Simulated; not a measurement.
Input of a run:

The input input.yaml:

```yaml
crystal:
  lattice:
    - [3.936, 0.0, 0.0]
    - [0.0, 3.936, 0.0]
    - [0.0, 0.0, 3.936]
  atoms:
    - { symbol: Tl, position: [0.513235, 0.495358, 0.503525] }
    - { symbol: La, position: [-0.00182, -0.00751, -0.003655] }
hamiltonian:
  xc: pbe
  pseudopotentials: { kind: paw }
kpoints:
  mp_grid: { grid: [7, 7, 7] }
scf:
  occupations: { method: fermi_dirac, width: 0.05 }
output:
  forces: true
  stress: true
  eigenvalues: true
```

Potentials or basis: built-in PAW.

Run with:

```sh
$ dft run input.yaml --threads 2 --pin off --max-ram 5120MiB --backend cpu --events-out ev --progress --plain --runs-dir out
```

Problem. Estimate the pressure.

Solution. 2.3 GPa.

Problem. What does it give for the band gap on the k mesh?

Solution. None (metal or under the smearing width).

Forces in eV/Å, atoms in the order of the input:
```
Tl  -0.116 -0.022 -0.055
La   0.116  0.022  0.055
```

The run has no spin-orbit coupling, so splittings on La, Tl are missing.

The PBE single point behind this (2 atoms in its input) took 7.9 s (wall time) on 2 threads of Intel Xeon at 2.7 GHz, with a peak memory of 0.51 GiB. The host was shared with other jobs. The program was a development build.
